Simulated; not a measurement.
**Molecular dynamics of AgPdO$_{2}$**

Input:

```yaml
accuracy: low
crystal:
  lattice:
    - [6.1292, 0.0, 0.0]
    - [0.0, 6.828229, 0.0]
    - [0.0, 0.0, 5.531603]
  atoms:
    - { symbol: Ag, position: [0.2147129, 0.24155039, 0.51687855] }
    - { symbol: Pd, position: [-0.00795448, -0.018088, 0.01044316] }
    - { symbol: O, position: [0.24412736, -0.00089768, 0.25113097] }
    - { symbol: O, position: [0.23873788, -0.02962543, 0.7604903] }
    - { symbol: Ag, position: [0.26340099, 0.73959696, 0.50949502] }
    - { symbol: Pd, position: [0.01717065, 0.51570013, -0.03459243] }
    - { symbol: O, position: [0.26654183, 0.5214004, 0.20655304] }
    - { symbol: O, position: [0.27022555, 0.50552478, 0.72339367] }
    - { symbol: Ag, position: [0.73632448, 0.23660962, 0.51949371] }
    - { symbol: Pd, position: [0.48879324, -0.02652606, 0.00745927] }
    - { symbol: O, position: [0.72589628, -0.0007163, 0.25368287] }
    - { symbol: O, position: [0.73727951, -0.02895624, 0.79260333] }
    - { symbol: Ag, position: [0.75908921, 0.77414099, 0.5063203] }
    - { symbol: Pd, position: [0.52905712, 0.53754071, -0.02917851] }
    - { symbol: O, position: [0.75469123, 0.54332843, 0.23271188] }
    - { symbol: O, position: [0.76094476, 0.48718495, 0.73267768] }
basis:
  ecutwfc: 420.0
kpoints:
  mp_grid: { grid: [2, 1, 2] }
hamiltonian:
  xc: pbesol
scf:
  occupations: { method: fermi_dirac, width: 0.05 }
  lower_state_search: "off"
md:
  timestep: 1
  n_steps: 190
  ensemble: nvt_nose_hoover
  temperature: 1920.0
  initial_velocities: maxwell_boltzmann
  seed: 896756
  nose_hoover: { tau: 100.0, chain_length: 3 }
```

Launched with:

```bash
$ dft run input.yaml --threads 1 --pin off --max-ram 3072MiB --backend cpu --events-out ev --progress --plain --runs-dir out
```

It goes on from the last frame of an earlier run, with new velocities.

Output, in part (step lines):

```
md step     0: t =     0.00 fs  T =  1920.0 K  F+E_penalty+E_count = -62184.99472273 eV  E_kin = 3.722688 eV  conserved = -62181.27203476 eV  (10 SCF iters)
md step     1: t =     1.00 fs  T =  1926.8 K  F+E_penalty+E_count = -62185.00782481 eV  E_kin = 3.735785 eV  conserved = -62181.27203969 eV  (9 SCF iters)
md step     2: t =     2.00 fs  T =  1923.7 K  F+E_penalty+E_count = -62185.00193318 eV  E_kin = 3.729907 eV  conserved = -62181.27202293 eV  (9 SCF iters)
md step     3: t =     3.00 fs  T =  1911.1 K  F+E_penalty+E_count = -62184.97741451 eV  E_kin = 3.705425 eV  conserved = -62181.27198304 eV  (9 SCF iters)
md step     4: t =     4.00 fs  T =  1889.3 K  F+E_penalty+E_count = -62184.93505038 eV  E_kin = 3.663128 eV  conserved = -62181.27191666 eV  (9 SCF iters)
md step     5: t =     5.00 fs  T =  1858.9 K  F+E_penalty+E_count = -62184.87607857 eV  E_kin = 3.604266 eV  conserved = -62181.27181903 eV  (4 SCF iters)
md step     6: t =     6.00 fs  T =  1820.9 K  F+E_penalty+E_count = -62184.80224731 eV  E_kin = 3.530603 eV  conserved = -62181.27168634 eV  (4 SCF iters)
md step     7: t =     7.00 fs  T =  1776.5 K  F+E_penalty+E_count = -62184.71585906 eV  E_kin = 3.444455 eV  conserved = -62181.27151692 eV  (3 SCF iters)
[... lines left out ...]
md step   190: t =   190.00 fs  T =  1287.0 K  F+E_penalty+E_count = -62181.79278903 eV  E_kin = 2.495288 eV  conserved = -62181.26860194 eV  (12 SCF iters)
```

The steps, from the saved trajectory:

```json
{"time (fs)": "0.0", "T (K)": "1920", "potential energy less start (eV)": "0.000", "conserved less start (meV/atom)": "0.00"}
{"time (fs)": "6.0", "T (K)": "1821", "potential energy less start (eV)": "0.192", "conserved less start (meV/atom)": "0.02"}
{"time (fs)": "12.0", "T (K)": "1518", "potential energy less start (eV)": "0.783", "conserved less start (meV/atom)": "0.11"}
{"time (fs)": "18.0", "T (K)": "1373", "potential energy less start (eV)": "1.068", "conserved less start (meV/atom)": "0.13"}
{"time (fs)": "24.0", "T (K)": "1485", "potential energy less start (eV)": "0.862", "conserved less start (meV/atom)": "0.06"}
{"time (fs)": "30.0", "T (K)": "1601", "potential energy less start (eV)": "0.653", "conserved less start (meV/atom)": "0.06"}
{"time (fs)": "36.0", "T (K)": "1625", "potential energy less start (eV)": "0.628", "conserved less start (meV/atom)": "0.06"}
{"time (fs)": "42.0", "T (K)": "1551", "potential energy less start (eV)": "0.799", "conserved less start (meV/atom)": "0.07"}
{"time (fs)": "48.0", "T (K)": "1399", "potential energy less start (eV)": "1.121", "conserved less start (meV/atom)": "0.09"}
{"time (fs)": "54.0", "T (K)": "1247", "potential energy less start (eV)": "1.447", "conserved less start (meV/atom)": "0.11"}
{"time (fs)": "60.0", "T (K)": "1160", "potential energy less start (eV)": "1.652", "conserved less start (meV/atom)": "0.10"}
{"time (fs)": "66.0", "T (K)": "1130", "potential energy less start (eV)": "1.750", "conserved less start (meV/atom)": "0.09"}
{"time (fs)": "72.0", "T (K)": "1114", "potential energy less start (eV)": "1.829", "conserved less start (meV/atom)": "0.09"}
{"time (fs)": "78.0", "T (K)": "1099", "potential energy less start (eV)": "1.913", "conserved less start (meV/atom)": "0.09"}
{"time (fs)": "84.0", "T (K)": "1093", "potential energy less start (eV)": "1.988", "conserved less start (meV/atom)": "0.10"}
{"time (fs)": "90.0", "T (K)": "1125", "potential energy less start (eV)": "1.998", "conserved less start (meV/atom)": "0.10"}
{"time (fs)": "96.0", "T (K)": "1220", "potential energy less start (eV)": "1.898", "conserved less start (meV/atom)": "0.10"}
{"time (fs)": "102.0", "T (K)": "1362", "potential energy less start (eV)": "1.722", "conserved less start (meV/atom)": "0.07"}
{"time (fs)": "108.0", "T (K)": "1447", "potential energy less start (eV)": "1.673", "conserved less start (meV/atom)": "0.07"}
{"time (fs)": "114.0", "T (K)": "1431", "potential energy less start (eV)": "1.822", "conserved less start (meV/atom)": "0.10"}
{"time (fs)": "120.0", "T (K)": "1415", "potential energy less start (eV)": "1.970", "conserved less start (meV/atom)": "0.10"}
{"time (fs)": "126.0", "T (K)": "1406", "potential energy less start (eV)": "2.101", "conserved less start (meV/atom)": "0.11"}
{"time (fs)": "132.0", "T (K)": "1403", "potential energy less start (eV)": "2.215", "conserved less start (meV/atom)": "0.13"}
{"time (fs)": "138.0", "T (K)": "1456", "potential energy less start (eV)": "2.218", "conserved less start (meV/atom)": "0.12"}
{"time (fs)": "144.0", "T (K)": "1503", "potential energy less start (eV)": "2.228", "conserved less start (meV/atom)": "0.11"}
{"time (fs)": "150.0", "T (K)": "1504", "potential energy less start (eV)": "2.320", "conserved less start (meV/atom)": "0.14"}
{"time (fs)": "156.0", "T (K)": "1554", "potential energy less start (eV)": "2.309", "conserved less start (meV/atom)": "0.15"}
{"time (fs)": "162.0", "T (K)": "1701", "potential energy less start (eV)": "2.106", "conserved less start (meV/atom)": "0.10"}
{"time (fs)": "168.0", "T (K)": "1770", "potential energy less start (eV)": "2.051", "conserved less start (meV/atom)": "0.10"}
{"time (fs)": "174.0", "T (K)": "1735", "potential energy less start (eV)": "2.188", "conserved less start (meV/atom)": "0.13"}
{"time (fs)": "180.0", "T (K)": "1686", "potential energy less start (eV)": "2.344", "conserved less start (meV/atom)": "0.08"}
{"time (fs)": "186.0", "T (K)": "1472", "potential energy less start (eV)": "2.812", "conserved less start (meV/atom)": "0.10"}
```

The run went to its last step. The conserved energy stayed within 0.21 meV per atom of its start (net change 0.21 meV per atom), so the integration is sound. The mean temperature of the second half is 22 % below the set value. A run of 0.19 ps of so small a system gives no equilibrium averages. Limits of this set-up: coarse k mesh, low accuracy level.

Mean squared displacements from the first frame to the last, about the centre of mass: Ag 0.13 Å², Pd 0.62 Å², O 0.48 Å².

Last frame:

```xyz
16
Lattice="6.1292 0.0000 0.0000 0.0000 6.8282 0.0000 0.0000 0.0000 5.5316" Properties=species:S:1:pos:R:3
Ag 1.674 1.794 2.752
Pd -0.494 0.182 -0.079
O 0.962 0.291 1.311
O 0.923 -0.157 4.214
Ag 1.296 5.321 2.703
Pd 0.742 3.074 -0.023
O 1.959 3.724 0.999
O 2.264 2.739 4.346
Ag 4.612 1.524 2.877
Pd 2.450 0.410 -0.147
O 4.112 0.111 1.134
O 4.047 -0.183 4.099
Ag 4.354 5.200 2.570
Pd 3.710 3.122 0.416
O 5.378 3.435 1.564
O 5.187 2.724 4.442
```

Run time: 14 min on 1 CPU thread of a shared host.
